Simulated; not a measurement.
# KF (Fm-3m): check of PAW against all-electron LAPW in Python

How well does PAW follow the all-electron answer for KF (Fm-3m)? Aim: a check of PAW against all-electron LAPW, for KF (Fm-3m), run from a script.

All numbers are computed with an electronic-structure code through its Python package. The levels of theory stand in the script.

## 1. The system

Symmetry: Fm-3m, No. 225, cubic system. Conventional cell: a = 5.344 Å, b = 5.344 Å, c = 5.344 Å, α = 90.00°, β = 90.00°, γ = 90.00°. K (site symmetry m-3m) is surrounded by 6 F at 2.67 Å. F (site symmetry m-3m) is surrounded by 6 K at 2.67 Å.

No structure file is read: the coordinates are typed or built in the script.

## 2. Script

paw_lapw_kf.py reads:

```python
"""PAW against all-electron LAPW for KF."""

import logging
import sys

import dft as az
from ase import Atoms
import numpy as np

logging.basicConfig(stream=sys.stdout, format="[%(levelname)s] %(message)s")
log = logging.getLogger("calc")
log.setLevel(logging.INFO)


def count_gap(report):
    # lowest empty less highest filled band, counting bands; zero where they overlap
    return max(report.get("gap_by_band_count_ev") or 0.0, 0.0)


def main() -> None:
    atoms = Atoms(
        ["K", "F"],
        scaled_positions=[
            (0.0, 0.0, 0.0),
            (0.5, 0.5, 0.5),
        ],
        cell=[
            (0.0, 2.67185, 2.67185),
            (2.67185, 0.0, 2.67185),
            (2.67185, 2.67185, 0.0),
        ],
        pbc=True,
    )
    crystal = az.Crystal.from_ase(atoms)

    model = (
        crystal.calculation()
        .functional("pbesol")
        .kpoints(mesh=(6, 6, 6))
        .occupations("fixed")
        .stress()
        .forces()
        .band_table()
    )
    variants = {
        "PAW": model.pseudopotentials("paw"),
        "LAPW": model.pseudopotentials("all_electron", lapw=True),
    }
    # totals differ by the cores that each treatment holds, so compare what does not depend on them
    rows = []
    for label, variant in variants.items():
        rep = variant.run().report
        levels = np.array(rep["eigenvalues_ev"][0]) - rep["fermi_energy_ev"]
        print(label, "levels at the first k-point near E_F:", np.round(levels[np.abs(levels) < 5], 3))
        rows.append((label, rep["n_electrons"], np.trace(rep["stress_gpa"]) / 3, count_gap(rep)))
    log.info("     treatment  electrons in bands           P GPa  gap by band count eV")
    for row in rows:
        log.info(f"{str(row[0]):>14s}  {row[1]:18.1f}  {row[2]:14.3f}  {row[3]:20.3f}")


if __name__ == "__main__":
    main()
```

## 3. What the engine is handed

The package turns the script's settings into the engine's input (first run):

```yaml
crystal:
  lattice:
    - [0.0, 2.67185, 2.67185]
    - [2.67185, 0.0, 2.67185]
    - [2.67185, 2.67185, 0.0]
  atoms:
    - { symbol: K, position: [0.0, 0.0, 0.0] }
    - { symbol: F, position: [0.5, 0.5, 0.5] }
kpoints:
  mp_grid:
    grid: [6, 6, 6]
hamiltonian:
  xc: pbesol
  pseudopotentials:
    kind: paw
scf:
  occupations:
    method: fixed
output:
  forces: true
  stress: true
  eigenvalues: true
```

## 4. The run

Started as:

```
$ python paw_lapw_kf.py
```

The program printed:

```text
DeckWarning: basis.ecutwfc = 420 eV, auto-derived from the records' recommended cutoffs: set by K (normal level)
PAW levels at the first k-point near E_F: [-0. -0.  0.]
LAPW levels at the first k-point near E_F: [-0. -0.  0.]
[INFO]      treatment  electrons in bands           P GPa  gap by band count eV
[INFO]            PAW                16.0          -0.662                 6.046
[INFO]           LAPW                24.0          -0.661                 6.041
```

(Warnings from the package without file and line.)

Run time: 4.1 s. Hardware: 1 thread of Intel Xeon Platinum 8488C (Sapphire Rapids), shared host; peak memory 0.43 GiB.

## 5. Inputs of later runs

The engine's inputs for the other runs:

Run 2, against run 1:

```diff
@@ -15 +15,2 @@
-    kind: paw
+    kind: all_electron
+    lapw: {}
```

Lines on the test bed's own set-up are left out of the output.

A comment line of the script is reworded here; the code is as run.

## 6. Run by run

One row for each of the 2 runs:

```csv
run,potentials,energy (eV/atom),pressure (GPa),gap on the mesh (eV),SCF cycles,CPU time (s)
1,paw,-1159.5520,-0.66,6.05,6,0.48
2,all_electron,-9538.1887,-0.66,6.04,8,2.8
```

Totals hang on method, basis and potentials, so only like runs compare.

## 7. What came out

| quantity | value |
| --- | --- |
| runs compared | 2 |
| difference in pressure | 0.00 GPa |
| difference in gap | 0.005 eV |

What this shows: PAW gives -0.662 GPa and LAPW -0.661 GPa, 0.001 GPa apart. They took 0.5 and 2.8 s of processor time. What to keep in mind:
- With fixed filling the reported Fermi level is the top filled level among the k-points of the SCF.
- Gaps and levels are Kohn-Sham values on a finite set of k-points.
- Pressure is positive in compression; the treatments may keep other shells as core, so totals and counts of electrons can differ.
